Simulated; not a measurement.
# Ga2IN3: from a guess to a relaxed structure

The task: take a trial cell of Ga2IN3 to zero force and stress.

Program: an electronic-structure code. Level of theory: DFT PBE, scalar-relativistic, plane waves, PAW. These are calculated values, not measurements.

## (1) The starting structure

The structure is hexagonal, space group P6/mmm (No. 191). Conventional cell: a = 5.560 Å, b = 5.560 Å, c = 4.178 Å, α = 90.00°, β = 90.00°, γ = 120.00°. Ga (site symmetry -6m2) is surrounded by 6 N at 2.63 Å and 3 I at 3.21 Å and 3 Ga at 3.21 Å. Around I (site symmetry 6/mmm) lie 6 Ga at 3.21 Å. Around N (site symmetry mmm) lie 4 Ga at 2.63 Å.

Coordinates:

```
Ga I N
1.0
     5.55970    0.00000    0.00000
    -2.77985    4.81484    0.00000
     0.00000    0.00000    4.17814
Ga I N
2 1 3
Direct
  0.33333 0.66667 0.00000
  0.66667 0.33333 0.00000
  0.00000 0.00000 0.00000
  0.50000 0.00000 0.50000
  0.00000 0.50000 0.50000
  0.50000 0.50000 0.50000
```

A structure generator made this guess: species swapped into a database cell of CeZn2Ni3 (P6/mmm, No. 191), with I on the Ce sites, Ga on the Zn sites and N on the Ni sites. The dimensions are guesses.

## (2) A first look at the guess

input.yaml

```yaml
crystal:
  lattice:
    - [5.55969552, 0.0, 0.0]
    - [-2.77984776, 4.81483756, 0.0]
    - [0.0, 0.0, 4.178141]
  atoms:
    - { symbol: Ga, position: [0.33333333, 0.66666667, 0.0] }
    - { symbol: Ga, position: [0.66666667, 0.33333333, 0.0] }
    - { symbol: I, position: [0.0, 0.0, 0.0] }
    - { symbol: "N", position: [0.5, 0.0, 0.5] }
    - { symbol: "N", position: [0.0, 0.5, 0.5] }
    - { symbol: "N", position: [0.5, 0.5, 0.5] }
basis:
  ecutwfc: 420
kpoints:
  mp_grid: { grid: [6, 6, 4] }
hamiltonian:
  xc: pbe
scf:
  occupations: { method: gaussian, width: 0.1 }
  lower_state_search: "off"
output:
  forces: true
  stress: true
  eigenvalues: true
```

Command:

```
$ dft run input.yaml --threads 1 --pin off --max-ram 2048MiB --backend cpu --events-out ev --progress --plain --runs-dir out
```

Output, cut to the lines that bear on the results:

```text
[...]
SCF converged after 8 iterations
Free energy (F): -16218.096377 eV
[...]
E sigma→0 (E₀):  -16218.066844 eV
Entropy (-TS):   -0.059066 eV (-9.844 meV/atom)
Fermi energy:    5.969260 eV
[...]
--- Forces (eV/Å), atoms counted from 1 ---
  atom   1  Ga    -0.00000000     0.00000000    -0.00000000
  atom   2  Ga     0.00000000    -0.00000000     0.00000000
  atom   3  I     -0.00000000    -0.00000000     0.00000000
  atom   4  N     -0.00000000     0.00000000    -0.00000000
  atom   5  N     -0.00000000     0.00000000     0.00000000
  atom   6  N     -0.00000000     0.00000000     0.00000000
[...]
--- Stress (GPa, compression-positive) ---
       -8.923023      -0.000000       0.000000
       -0.000000      -8.923023       0.000000
        0.000000       0.000000     -24.431801
  P = ⅓ Tr σ = -14.0926 GPa (-140.926 kbar)
--- Band table (eV; the first three rows and the last of 21) ---
[...]
```

Wall time 11 s (1 thread of Arm Neoverse N1, shared host); peak memory 0.43 GiB.

From the probe: pressure -14.1 GPa, largest force 0.00 eV/Å, gap on this mesh none (metal). A cheap, loose relaxation comes first.

## (3) Rough relaxation on the coarse mesh

input.yaml, as its differences from that of step 2:

```diff
@@ -25 +25,6 @@
   eigenvalues: true
+relax:
+  adjacent_minimum: "off"
+  f_tol: 0.04
+  max_steps: 70
+  cell: { stress_tol: 0.4 }
```

Command:

```
$ dft run input.yaml --threads 1 --pin off --max-ram 2048MiB --backend cpu --events-out ev --progress --plain --runs-dir out
```

Output:

```text
Warning: RAYON_NUM_THREADS=1 ignored (pool sized by the plan → 1); use --threads N
Engine: dft, aarch64-unknown-linux-gnu
Pseudopotentials: kind: paw
Pseudopotential: Ga, paw, valence charge 13, recommended cutoff 420 eV (normal), Ga.paw
Pseudopotential: I, paw, valence charge 17, recommended cutoff 420 eV (normal), I.paw
Pseudopotential: N, paw, valence charge 5, recommended cutoff 420 eV (normal), N.paw
Functional definition: PBE
  parameter kappa = 0.804
  parameter beta = 0.06672455060314922
  exchange = pbe_x(kappa = kappa, mu = beta*pi^2/3)
  correlation = pbe_c(beta = beta)
Crystal: 6 atoms, lattice volume = 111.845 Å³
Basis set: ecut = 420 eV, 2221 PW (Γ), exchange–correlation on 80×80×60 points (8 copies of the dense FFT grid, shifted against one another)
Bands: 35, of which v1, the nominal top of the filled ones, is band 29 counted from 1 (28 counted from 0)
Symmetry: 24 space group operations
Space group: P6/mmm (ITA 191), of the structure as read, at distance tolerance 4.8e-5 Å
k-points: 21 of 144
Non-local potential: Ga, projectors of the file, l = 0: 2, l = 1: 2, l = 2: 3, l = 3: 1
Non-local potential: I, projectors of the file, l = 0: 2, l = 1: 2, l = 2: 2, l = 3: 2
Non-local potential: N, projectors of the file, l = 0: 2, l = 1: 2, l = 2: 1
PAW form: soft (Blöchl's): semilocal exchange-correlation on the pseudo side does not see the compensation charge
PAW one-centre angular grid: Ga, 590 points (default); XC on 64 Gauss nodes
PAW one-centre angular grid: I, 590 points (default); XC on 64 Gauss nodes
PAW one-centre angular grid: N, 110 points (default); XC on 64 Gauss nodes
Initial density: superposition of atomic densities (neutral atoms: chi_scale 0, normalization atom), corrected by the library's trained network
Initial wavefunctions: pseudopotential atomic-orbital guess
Functional: x = pbe(κ = 0.804, μ = 0.2195149727645171), c = pbe(β = 0.06672455060314922)
SCF iter   1: F=—  HF=-16218.105090 eV  |F-HF|=—  |Δ(HF+E_count)|=         —  Δρ=4.43e-3  dr2=5.78e-2  ethr=1.77e-3  ⟨swp⟩=6.2  Hψ=2910  notcnv=0
preconditioner: auto → Kerker (q_TF=auto, 2.445 Å⁻¹)  [metal: Δε(μ)=0.027 eV  Ē_g=10.899 eV  σ=0.100 eV  W_gap=0.15  n_scr=26 (ndim 8)  ℏωp=24.3 eV  f_vac=0.000  D(μ)=11.26/eV (n_scr^D=148)]
SCF iter   2: F=—  HF=-16218.098591 eV  |F-HF|=—  |Δ(HF+E_count)|=   6.50e-3  Δρ=2.31e-3  dr2=1.79e-2  ethr=9.97e-5  ⟨swp⟩=1.0  Hψ=904  notcnv=0
SCF iter   3: F=—  HF=-16218.096428 eV  |F-HF|=—  |Δ(HF+E_count)|=   2.16e-3  Δρ=5.49e-4  dr2=4.23e-4  ethr=3.09e-5  ⟨swp⟩=1.5  Hψ=744  notcnv=0
SCF iter   4: F=—  HF=-16218.096412 eV  |F-HF|=—  |Δ(HF+E_count)|=   1.67e-5  Δρ=2.63e-4  dr2=9.29e-5  ethr=7.29e-7  ⟨swp⟩=2.0  Hψ=1218  notcnv=0
SCF iter   5: F=—  HF=-16218.096350 eV  |F-HF|=—  |Δ(HF+E_count)|=   6.21e-5  Δρ=1.15e-4  dr2=1.42e-5  ethr=1.60e-7  ⟨swp⟩=2.0  Hψ=1144  notcnv=0
SCF iter   6: F=—  HF=-16218.096376 eV  |F-HF|=—  |Δ(HF+E_count)|=   2.65e-5  Δρ=4.08e-5  dr2=3.04e-6  ethr=2.45e-8  ⟨swp⟩=2.0  Hψ=1157  notcnv=0
SCF iter   7: F=—  HF=-16218.096377 eV  |F-HF|=—  |Δ(HF+E_count)|=   6.25e-7  Δρ=1.41e-5  dr2=3.40e-7  ethr=5.23e-9  ⟨swp⟩=2.0  Hψ=976  notcnv=0
SCF iter   8: F=-16218.096377 eV  HF=-16218.096377 eV  |F-HF|=1.67e-8  |Δ(HF+E_count)|=   6.61e-8  Δρ=4.91e-6  dr2=4.26e-8  ethr=1.72e-10  ⟨swp⟩=7.1  Hψ=3117  notcnv=0
SCF 1 converged in 8 iterations: F = -16218.096377 eV  dr2 = 4.26e-8
relax step   1: F+E_penalty+E_count = -16218.09637670 eV  Δ(F+E_penalty+E_count) = +0.000e0 eV  max|allowed force component| = 1.742e-16 eV/Å  Δτ_max = 0.0000 Å  P = -14.093 GPa  Ω = 111.845 Å³  (8 SCF iters, dr2 threshold 1.00e-7 eV, accepted)
Crystal: 6 atoms, lattice volume = 102.763 Å³
Basis set: ecut = 420 eV, 2011 PW (Γ), exchange–correlation on 80×80×60 points (8 copies of the dense FFT grid, shifted against one another)
Initial density: handed on by an earlier stage of this run
Initial wavefunctions: those handed on with the density
iter 1 solved again at ethr=8.65e-4 eV; its pass at ethr=3.10e-3 eV (dr2=5.02e-1 eV) is discarded
SCF iter   1: F=—  HF=-16219.210050 eV  |F-HF|=—  |Δ(HF+E_count)|=         —  Δρ=1.64e-2  dr2=5.00e-1  ethr=8.65e-4  ⟨swp⟩=1.0  Hψ=3567  notcnv=0
preconditioner: auto → Kerker (q_TF=auto, 2.480 Å⁻¹)  [metal: Δε(μ)=0.030 eV  Ē_g=11.252 eV  σ=0.100 eV  W_gap=0.17  n_scr=26 (ndim 8)  ℏωp=25.4 eV  f_vac=0.000  D(μ)=10.39/eV (n_scr^D=136)]
SCF iter   2: F=—  HF=-16219.169598 eV  |F-HF|=—  |Δ(HF+E_count)|=   4.05e-2  Δρ=7.24e-3  dr2=1.12e-1  ethr=8.62e-4  ⟨swp⟩=1.0  Hψ=735  notcnv=0
SCF iter   3: F=—  HF=-16219.157034 eV  |F-HF|=—  |Δ(HF+E_count)|=   1.26e-2  Δρ=1.70e-3  dr2=8.33e-3  ethr=1.94e-4  ⟨swp⟩=1.0  Hψ=736  notcnv=0
SCF iter   4: F=—  HF=-16219.156298 eV  |F-HF|=—  |Δ(HF+E_count)|=   7.36e-4  Δρ=4.52e-4  dr2=2.46e-4  ethr=1.44e-5  ⟨swp⟩=2.3  Hψ=1167  notcnv=0
SCF iter   5: F=—  HF=-16219.156121 eV  |F-HF|=—  |Δ(HF+E_count)|=   1.76e-4  Δρ=3.41e-4  dr2=7.27e-5  ethr=4.23e-7  ⟨swp⟩=2.3  Hψ=1429  notcnv=0
SCF iter   6: F=—  HF=-16219.156088 eV  |F-HF|=—  |Δ(HF+E_count)|=   3.32e-5  Δρ=1.07e-4  dr2=1.07e-5  ethr=1.25e-7  ⟨swp⟩=2.3  Hψ=1266  notcnv=0
SCF iter   7: F=—  HF=-16219.156087 eV  |F-HF|=—  |Δ(HF+E_count)|=   1.02e-6  Δρ=2.93e-5  dr2=8.28e-7  ethr=1.85e-8  ⟨swp⟩=2.0  Hψ=1214  notcnv=0
SCF iter   8: F=-16219.156087 eV  HF=-16219.156087 eV  |F-HF|=6.04e-9  |Δ(HF+E_count)|=   7.05e-8  Δρ=6.10e-6  dr2=4.32e-8  ethr=1.03e-9  ⟨swp⟩=6.2  Hψ=3216  notcnv=0
SCF 2 converged in 8 iterations: F = -16219.156087 eV  dr2 = 4.32e-8
relax step   2: F+E_penalty+E_count = -16219.15608725 eV  Δ(F+E_penalty+E_count) = -1.060e0 eV  max|allowed force component| = 3.701e-17 eV/Å  Δτ_max = 0.0000 Å  P = -13.366 GPa  Ω = 102.763 Å³  energy of the carried Pulay correction = +1.682e-2 eV  (8 SCF iters, dr2 threshold 6.00e-7 eV, accepted)
Crystal: 6 atoms, lattice volume = 95.785 Å³
Basis set: ecut = 420 eV, 1831 PW (Γ), exchange–correlation on 80×80×60 points (8 copies of the dense FFT grid, shifted against one another)
iter 1 solved again at ethr=1.72e-3 eV; its pass at ethr=3.10e-3 eV (dr2=9.97e-1 eV) is discarded
SCF iter   1: F=—  HF=-16220.224622 eV  |F-HF|=—  |Δ(HF+E_count)|=         —  Δρ=2.24e-2  dr2=9.97e-1  ethr=1.72e-3  ⟨swp⟩=1.0  Hψ=4349  notcnv=0
preconditioner: auto → Kerker (q_TF=auto, 2.509 Å⁻¹)  [metal: Δε(μ)=0.015 eV  Ē_g=11.620 eV  σ=0.100 eV  W_gap=0.08  n_scr=26 (ndim 8)  ℏωp=26.3 eV  f_vac=0.000  D(μ)=8.56/eV (n_scr^D=112)]
SCF iter   2: F=—  HF=-16220.145853 eV  |F-HF|=—  |Δ(HF+E_count)|=   7.88e-2  Δρ=8.51e-3  dr2=1.69e-1  ethr=1.72e-3  ⟨swp⟩=1.2  Hψ=739  notcnv=0
SCF iter   3: F=—  HF=-16220.130080 eV  |F-HF|=—  |Δ(HF+E_count)|=   1.58e-2  Δρ=2.84e-3  dr2=1.10e-2  ethr=2.91e-4  ⟨swp⟩=1.0  Hψ=752  notcnv=0
SCF iter   4: F=—  HF=-16220.129550 eV  |F-HF|=—  |Δ(HF+E_count)|=   5.31e-4  Δρ=1.49e-3  dr2=2.29e-3  ethr=1.90e-5  ⟨swp⟩=2.3  Hψ=1395  notcnv=0
SCF iter   5: F=—  HF=-16220.127678 eV  |F-HF|=—  |Δ(HF+E_count)|=   1.87e-3  Δρ=6.51e-4  dr2=2.87e-4  ethr=3.95e-6  ⟨swp⟩=2.5  Hψ=1385  notcnv=0
SCF iter   6: F=—  HF=-16220.127642 eV  |F-HF|=—  |Δ(HF+E_count)|=   3.62e-5  Δρ=1.55e-4  dr2=2.22e-5  ethr=4.94e-7  ⟨swp⟩=2.2  Hψ=1314  notcnv=0
SCF iter   7: F=—  HF=-16220.127628 eV  |F-HF|=—  |Δ(HF+E_count)|=   1.44e-5  Δρ=3.92e-5  dr2=1.64e-6  ethr=3.83e-8  ⟨swp⟩=2.2  Hψ=1350  notcnv=0
SCF iter   8: F=-16220.127628 eV  HF=-16220.127628 eV  |F-HF|=1.35e-7  |Δ(HF+E_count)|=   1.34e-7  Δρ=1.31e-5  dr2=1.75e-7  ethr=1.03e-9  ⟨swp⟩=7.9  Hψ=3841  notcnv=0
SCF 3 converged in 8 iterations: F = -16220.127628 eV  dr2 = 1.75e-7
relax step   3: F+E_penalty+E_count = -16220.12762769 eV  Δ(F+E_penalty+E_count) = -9.715e-1 eV  max|allowed force component| = 6.862e-17 eV/Å  Δτ_max = 0.0000 Å  P = -11.915 GPa  Ω = 95.785 Å³  energy of the carried Pulay correction = +3.087e-2 eV  (8 SCF iters, dr2 threshold 6.00e-7 eV, accepted)
[... from here on, the SCF cycles and remarks between the steps are left out ...]
relax step   4: F+E_penalty+E_count = -16221.15830279 eV  Δ(F+E_penalty+E_count) = -1.031e0 eV  max|allowed force component| = 5.937e-17 eV/Å  Δτ_max = 0.0000 Å  P = -9.929 GPa  Ω = 89.448 Å³  energy of the carried Pulay correction = +4.450e-2 eV  (9 SCF iters, dr2 threshold 6.00e-7 eV, accepted)
relax step   5: F+E_penalty+E_count = -16222.18954891 eV  Δ(F+E_penalty+E_count) = -1.031e0 eV  max|allowed force component| = 9.098e-17 eV/Å  Δτ_max = 0.0000 Å  P = -5.911 GPa  Ω = 83.099 Å³  energy of the carried Pulay correction = +5.899e-2 eV  (9 SCF iters, dr2 threshold 6.00e-7 eV, accepted)
relax step   6: F+E_penalty+E_count = -16223.11618071 eV  Δ(F+E_penalty+E_count) = -9.266e-1 eV  max|allowed force component| = 1.388e-16 eV/Å  Δτ_max = 0.0000 Å  P = -2.324 GPa  Ω = 79.213 Å³  energy of the carried Pulay correction = +6.857e-2 eV  (8 SCF iters, dr2 threshold 6.00e-7 eV, accepted)
relax step   7: F+E_penalty+E_count = -16223.74557598 eV  Δ(F+E_penalty+E_count) = -6.294e-1 eV  max|allowed force component| = 1.280e-16 eV/Å  Δτ_max = 0.0000 Å  P = +1.642 GPa  Ω = 76.270 Å³  energy of the carried Pulay correction = +7.624e-2 eV  (9 SCF iters, dr2 threshold 6.00e-7 eV, accepted)
relax step   8: F+E_penalty+E_count = -16223.89883296 eV  Δ(F+E_penalty+E_count) = -1.533e-1 eV  max|allowed force component| = 1.590e-16 eV/Å  Δτ_max = 0.0000 Å  P = +1.387 GPa  Ω = 76.891 Å³  energy of the carried Pulay correction = +7.505e-2 eV  (8 SCF iters, dr2 threshold 6.00e-7 eV, accepted)
relax step   9: F+E_penalty+E_count = -16223.90345943 eV  Δ(F+E_penalty+E_count) = -4.626e-3 eV  max|allowed force component| = 9.637e-17 eV/Å  Δτ_max = 0.0000 Å  P = +0.686 GPa  Ω = 78.104 Å³  energy of the carried Pulay correction = +7.245e-2 eV  (8 SCF iters, dr2 threshold 6.00e-7 eV, accepted)
relax step  10: F+E_penalty+E_count = -16223.92612241 eV  Δ(F+E_penalty+E_count) = -2.266e-2 eV  max|allowed force component| = 9.252e-17 eV/Å  Δτ_max = 0.0000 Å  P = -0.215 GPa  Ω = 78.229 Å³  energy of the carried Pulay correction = +7.200e-2 eV  (7 SCF iters, dr2 threshold 6.00e-7 eV, accepted)
relax step  11: F+E_penalty+E_count = -16223.91448917 eV  Δ(F+E_penalty+E_count) = +1.163e-2 eV  max|allowed force component| = 8.018e-17 eV/Å  Δτ_max = 0.0000 Å  P = -0.427 GPa  Ω = 78.229 Å³  stress off target by 5.36e-1 GPa  SCF on the basis re-selected at this cell (its energy is not comparable with the rows above)  (6 SCF iters)
relax step  12: F+E_penalty+E_count = -16223.91547114 eV  Δ(F+E_penalty+E_count) = -9.820e-4 eV  max|allowed force component| = 6.322e-17 eV/Å  Δτ_max = 0.0000 Å  P = +0.016 GPa  Ω = 77.961 Å³  energy of the carried Pulay correction = +6.356e-4 eV  (6 SCF iters, dr2 threshold 6.00e-7 eV, accepted)
iter 1 solved again at ethr=3.66e-8 eV; its pass at ethr=3.10e-3 eV (dr2=2.12e-5 eV) is discarded
SCF iter   1: F=—  HF=-16223.914886 eV  |F-HF|=—  |Δ(HF+E_count)|=         —  Δρ=1.68e-5  dr2=9.20e-8  ethr=3.66e-8  ⟨swp⟩=3.0  Hψ=4994  notcnv=0
preconditioner: auto → Kerker (q_TF=auto, 2.597 Å⁻¹)  [metal: Δε(μ)=0.019 eV  Ē_g=13.464 eV  σ=0.100 eV  W_gap=0.11  n_scr=32 (ndim 8)  ℏωp=29.1 eV  f_vac=0.000  D(μ)=5.03/eV (n_scr^D=68)]
SCF iter   2: F=—  HF=-16223.914904 eV  |F-HF|=—  |Δ(HF+E_count)|=   1.76e-5  Δρ=9.57e-6  dr2=2.33e-8  ethr=1.59e-10  ⟨swp⟩=2.0  Hψ=1331  notcnv=0
iter 3 did not close the SCF: its close was put off for the readings that it lacked (scf_convergence_deferred on its scf_iter line)
SCF iter   3: F=-16223.914904 eV  HF=-16223.914904 eV  |F-HF|=6.38e-10  |Δ(HF+E_count)|=   2.15e-8  Δρ=2.55e-6  dr2=2.54e-9  ethr=4.03e-11  ⟨swp⟩=2.0  Hψ=1221  notcnv=0
iter 4 did not close the SCF: its close was put off for the readings that it lacked (scf_convergence_deferred on its scf_iter line)
SCF iter   4: F=-16223.914904 eV  HF=-16223.914904 eV  |F-HF|=9.28e-11  |Δ(HF+E_count)|=  9.00e-10  Δρ=1.03e-6  dr2=7.60e-10  ethr=4.39e-12  ⟨swp⟩=2.0  Hψ=1216  notcnv=0
iter 5 did not close the SCF: its close was put off for the readings that it lacked (scf_convergence_deferred on its scf_iter line)
SCF iter   5: F=-16223.914904 eV  HF=-16223.914904 eV  |F-HF|=2.55e-11  |Δ(HF+E_count)|=  4.55e-11  Δρ=2.86e-7  dr2=1.12e-10  ethr=1.31e-12  ⟨swp⟩=2.2  Hψ=1241  notcnv=0
SCF iter   6: F=-16223.914904 eV  HF=-16223.914904 eV  |F-HF|=9.09e-12  |Δ(HF+E_count)|=  1.82e-12  Δρ=9.26e-8  dr2=1.36e-11  ethr=1.00e-12  ⟨swp⟩=3.2  Hψ=2160  notcnv=0
SCF 13 converged in 6 iterations: F = -16223.914904 eV  dr2 = 1.36e-11
relax step  13: F+E_penalty+E_count = -16223.91490377 eV  Δ(F+E_penalty+E_count) = +5.674e-4 eV  max|allowed force component| = 5.551e-17 eV/Å  Δτ_max = 0.0000 Å  P = +0.007 GPa  Ω = 77.961 Å³  stress off target by 3.02e-2 GPa  SCF on the basis re-selected at this cell (its energy is not comparable with the rows above)  (6 SCF iters)
basis re-selected at this cell: Δ(F+E_penalty+E_count) = +5.674e-4 eV, ΔP = -0.009 GPa vs the last step (what re-selecting the basis moved, of the pressure what is left beyond the Pulay correction that the steps carried, after the strain that the cell walked since its last selection, with what the two solves' SCF thresholds leave and, on support functions, any second-order correction that the steps lacked; it is no measure of the basis error at this ecutwfc). This SCF's stress stands 3.02e-2 GPa from its target on what of the cell is left free (relax.cell.stress_tol is 4.00e-1 GPa) and its largest allowed force component is 5.55e-17 eV/Å (relax.f_tol is 4.00e-2 eV/Å): within both
SCF converged after 6 iterations
Free energy (F): -16223.914904 eV
Harris-Foulkes:  -16223.914904 eV  (|F-HF|=9.09e-12)
Internal energy: -16223.889735 eV  (E = F + TS)
E sigma→0 (E₀):  -16223.902319 eV
Entropy (-TS):   -0.025169 eV (-4.195 meV/atom)
Fermi energy:    10.748843 eV
--- Per-component energies (eV) ---
  E_band       = -279.887952
  E_kinetic    = 798.446121
  E_local      = -5323.492951  (includes V_loc(G=0)·N_el)
  E_nonlocal   = 907.391549
  E_hartree    = 2558.075247
  E_xc         = -440.399260
  E_vxc        = -466.379664  (∫ρ·V_xc dr)
  E_paw        = -9184.052638  (= ΣΔE_a)
  E_vpaw       = -1312.003176  (= ΣTr[D̂ρ^β])
  E_aug_tail   = -0.000162  (compensation charges beyond the density's cutoff)
  E_ewald      = -5539.857642
  E_smearing   = -0.025169  (= −TS)
  E_closure    = 0.000000  (closes the sum)
  Σ components = -16223.914904   (vs F -16223.914904, Δ=0.00e0)
--- Forces (eV/Å), atoms counted from 1 ---
  atom   1  Ga     0.00000000    -0.00000000    -0.00000000
  atom   2  Ga     0.00000000     0.00000000     0.00000000
  atom   3  I     -0.00000000     0.00000000     0.00000000
  atom   4  N      0.00000000    -0.00000000     0.00000000
  atom   5  N      0.00000000     0.00000000     0.00000000
  atom   6  N     -0.00000000    -0.00000000     0.00000000
  max |Σ_I F_I| component: 2.78e-17 eV/Å
--- Stress (GPa, compression-positive) ---
       -0.004832      -0.000000      -0.000000
        0.000000      -0.004832       0.000000
       -0.000000       0.000000       0.030247
  P = ⅓ Tr σ = 0.0069 GPa (0.069 kbar)
--- Band table (eV; the first three rows and the last of 21) ---
  k-point 0: bands = ["-34.6581", "-34.5587", "-34.5587", "-34.5235", "-34.5235", "-5.5528", "-3.9295", "-3.9295", "-3.6453", "-3.6143", "-3.4214", "-3.4214", "-3.3805", "-3.3805", "-3.3009", "-3.3009", "-2.5181", "-2.0671", "-2.0671", "2.4690", "4.8332", "4.8332", "9.4315", "9.4315", "9.4319", "10.6854", "11.0131", "11.0131", "11.9333", "11.9333", "12.1783", "14.8148", "16.0253", "16.0253", "18.4195"]
  k-point 1: bands = ["-34.5975", "-34.5750", "-34.5750", "-34.5221", "-34.5221", "-4.6751", "-4.0718", "-4.0718", "-3.4554", "-3.4554", "-3.4444", "-3.4329", "-3.4329", "-3.3947", "-3.3947", "-3.3903", "-1.7707", "-1.2929", "-1.2929", "3.2953", "5.6728", "5.9027", "5.9027", "8.4112", "8.4112", "9.3201", "10.0272", "10.0272", "10.9864", "11.4834", "11.4834", "13.5270", "14.9566", "17.9573", "17.9573"]
  k-point 2: bands = ["-34.5912", "-34.5912", "-34.5367", "-34.5207", "-34.5207", "-4.2062", "-4.2062", "-3.5558", "-3.5558", "-3.4538", "-3.4538", "-3.3694", "-3.3694", "-3.2862", "-3.2673", "-3.1730", "-0.8444", "-0.4047", "-0.4047", "3.7619", "4.7638", "4.9383", "6.3521", "6.3521", "8.4694", "8.4694", "8.8378", "8.8378", "9.9150", "11.0623", "11.0623", "11.3190", "17.5288", "18.3714", "18.7487"]
  k-point 20: bands = ["-34.5912", "-34.5912", "-34.5367", "-34.5207", "-34.5207", "-4.2366", "-4.0564", "-4.0564", "-3.5368", "-3.4950", "-3.4229", "-3.4229", "-3.3304", "-3.2057", "-3.2057", "-1.8678", "-1.8678", "-0.6582", "-0.4348", "3.9196", "3.9196", "4.4542", "6.5445", "7.3450", "7.3450", "10.1024", "10.1035", "10.1035", "10.2009", "10.2009", "10.4849", "13.3913", "13.3913", "18.0846", "18.0846"]
--- Relaxed structure (11 steps of the walk, 11 accepted, 2 SCFs on fresh bases) ---
  F+E_penalty+E_count = -16223.91490377 eV   max|allowed force component| = 5.551e-17 eV/Å   (the final SCF, on the basis selected at the relaxed cell)
  cell:  # Å, volume = 77.9611 Å³
    - [5.637016781204866, -2.9631819325088665e-34, -1.0074818570530148e-32]
    - [-2.818508390602433, 4.881799734082601, 3.5411102126744017e-34]
    - [-7.348595473939913e-33, -4.063995981800104e-33, 2.83301436044023]
  atoms:
    - { symbol: Ga, position: [0.3333333333333333, 0.6666666666666666, -1.5490418257898418e-34] }
    - { symbol: Ga, position: [0.6666666666666666, 0.3333333333333333, 1.4921728518978153e-34] }
    - { symbol: I, position: [5.106328765836424e-35, 1.083330476331663e-35, 5.109204646500139e-36] }
    - { symbol: N, position: [0.5, -1.5833291577155084e-35, 0.49999999999999994] }
    - { symbol: N, position: [-2.7755575615628914e-17, 0.49999999999999994, 0.49999999999999994] }
    - { symbol: N, position: [0.5, 0.49999999999999994, 0.49999999999999994] }
```

Run time: 2.9 min. Hardware: 1 thread of Arm Neoverse N1, shared host; peak memory 0.45 GiB.

Relaxation path:

```csv
step,energy from step 1 (eV/cell),largest force component (eV/Å),pressure (GPa),volume (Å³)
1,0.0000,0.0000,-14.09,111.84
2,-1.0597,0.0000,-13.37,102.76
3,-2.0313,0.0000,-11.91,95.78
4,-3.0619,0.0000,-9.93,89.45
5,-4.0932,0.0000,-5.91,83.10
6,-5.0198,0.0000,-2.32,79.21
7,-5.6492,0.0000,1.64,76.27
8,-5.8025,0.0000,1.39,76.89
9,-5.8071,0.0000,0.69,78.10
10,-5.8297,0.0000,-0.21,78.23
11,-5.8181,0.0000,-0.43,78.23
12,-5.8191,0.0000,0.02,77.96
13,-5.8185,0.0000,0.01,77.96
```

Step 1 is the start. Steps 11, 13 each repeat the geometry before them on a plane-wave basis chosen anew, so the energy can jump there without any move.

|  | before | after | change |
| --- | --- | --- | --- |
| a (Å) | 5.560 | 5.637 | +1.4 % |
| b (Å) | 5.560 | 5.637 | +1.4 % |
| c (Å) | 4.178 | 2.833 | -32.2 % |
| volume (Å³/atom) | 18.64 | 12.99 | -30.3 % |
| shortest distance (Å) | 2.634 | 2.157 | -18.1 % |
| space group (0.01 Å) | P6/mmm | P6/mmm | same |

The run keeps the 24 symmetry operations of the start, so it could not have lowered the symmetry.

(Continued in part 2 of 2.)
